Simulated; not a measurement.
# ClF: one candidate structure

Where does ClF go from the start given, structure listed in a database for this formula (P2_1/c, No. 14)?

Program: an electronic-structure code. Level of theory: DFT PBE, scalar-relativistic, plane waves, PAW. These are calculated values, not measurements.

2 further runs of the same task are left out: 2 set aside as unsound or not needed.

## 1. The system as given

It takes space group P2_1/c (No. 14, monoclinic). The conventional cell has a = 6.246 Å, b = 3.793 Å, c = 6.492 Å, α = 90.00°, β = 104.69°, γ = 90.00°. Around Cl (site symmetry 1) lie 1 F at 1.66 Å. Around F (site symmetry 1) lie 1 Cl at 1.66 Å.

As a file:

```xyz
8
Lattice="6.2462 0.0000 0.0000 0.0000 3.7927 0.0000 -1.6461 0.0000 6.2802" Properties=species:S:1:pos:R:3 pbc="T T T"
Cl    0.5332    1.9347    1.8381
Cl    4.8899    0.0383    1.3020
Cl    4.0669    1.8580    4.4421
Cl   -0.2899    3.7544    4.9782
F     1.7903    2.9583    2.2032
F     3.6328    1.0619    0.9369
F     2.8098    0.8345    4.0771
F     0.9672    2.7308    5.3433
```

## 2. A first look at the start

Contents of input.yaml:

```yaml
crystal:
  lattice:
    - [6.2461565885, 0.0, 0.0]
    - [0.0, 3.79272931, 0.0]
    - [-1.6461363725, 0.0, 6.2802283015]
  atoms:
    - { symbol: Cl, position: [0.16249374, 0.51010383, 0.29268154] }
    - { symbol: Cl, position: [0.83750626, 0.01010383, 0.20731846] }
    - { symbol: Cl, position: [0.83750626, 0.48989617, 0.70731846] }
    - { symbol: Cl, position: [0.16249374, 0.98989617, 0.79268154] }
    - { symbol: F, position: [0.37907052, 0.77998517, 0.35081091] }
    - { symbol: F, position: [0.62092948, 0.27998517, 0.14918909] }
    - { symbol: F, position: [0.62092948, 0.22001483, 0.64918909] }
    - { symbol: F, position: [0.37907052, 0.72001483, 0.85081091] }
basis:
  ecutwfc: 420
kpoints:
  mp_grid: { grid: [4, 6, 4] }
hamiltonian:
  xc: pbe
scf:
  occupations: { method: gaussian, width: 0.1 }
  lower_state_search: "off"
output:
  forces: true
  stress: true
  eigenvalues: true
```

On the command line:

```bash
dft run input.yaml --threads 1 --pin off --max-ram 2560MiB --backend cpu --events-out ev --progress --plain --runs-dir out
```

Log, shortened:

```text
Warning: RAYON_NUM_THREADS=1 ignored (pool sized by the plan → 1); use --threads N
[...]
Pseudopotentials: kind: paw
Pseudopotential: Cl, paw, valence charge 7, recommended cutoff 420 eV (normal), Cl.paw
Pseudopotential: F, paw, valence charge 7, recommended cutoff 420 eV (normal), F.paw
Functional definition: PBE
[...]
Crystal: 8 atoms, lattice volume = 148.778 Å³
Basis set: ecut = 420 eV, 2921 PW (Γ), exchange–correlation on 90×54×90 points (8 copies of the dense FFT grid, shifted against one another)
Bands: 36, of which v1, the nominal top of the filled ones, is band 28 counted from 1 (27 counted from 0)
Symmetry: 4 space group operations
Space group: P21/c (ITA 14), of the structure as read, at distance tolerance 5.3e-5 Å
[...]
E sigma→0 (E₀):  -7543.015348 eV
Fermi energy:    1.963176 eV
[...]
--- Forces (eV/Å), atoms counted from 1 ---
  atom   1  Cl    -0.46135362    -0.26934516    -0.13201870
  atom   2  Cl     0.46135362    -0.26934516     0.13201870
  atom   3  Cl     0.46135362     0.26934516     0.13201870
  atom   4  Cl    -0.46135362     0.26934516    -0.13201870
  atom   5  F      0.30587141     0.26310673     0.08425232
  atom   6  F     -0.30587141     0.26310673    -0.08425232
  atom   7  F     -0.30587141    -0.26310673    -0.08425232
  atom   8  F      0.30587141    -0.26310673     0.08425232
[...]
--- Stress (GPa, compression-positive) ---
        3.233540       0.000000       0.327414
        0.000000       2.324103       0.000000
        0.327414       0.000000       2.212683
  P = ⅓ Tr σ = 2.5901 GPa (25.901 kbar)
--- Band table (eV; the first three rows and the last of 40) ---
[...]
```

Wall time 5.2 s (1 thread of Intel Xeon 6975P-C (Granite Rapids), shared host); peak memory 0.47 GiB.

From the probe: pressure 2.6 GPa, largest force 0.55 eV/Å, gap on this mesh 2.07 eV. Stress or forces are large, so a loose relaxation on a coarse mesh comes first.

(Part 1 of 4 ends here.)
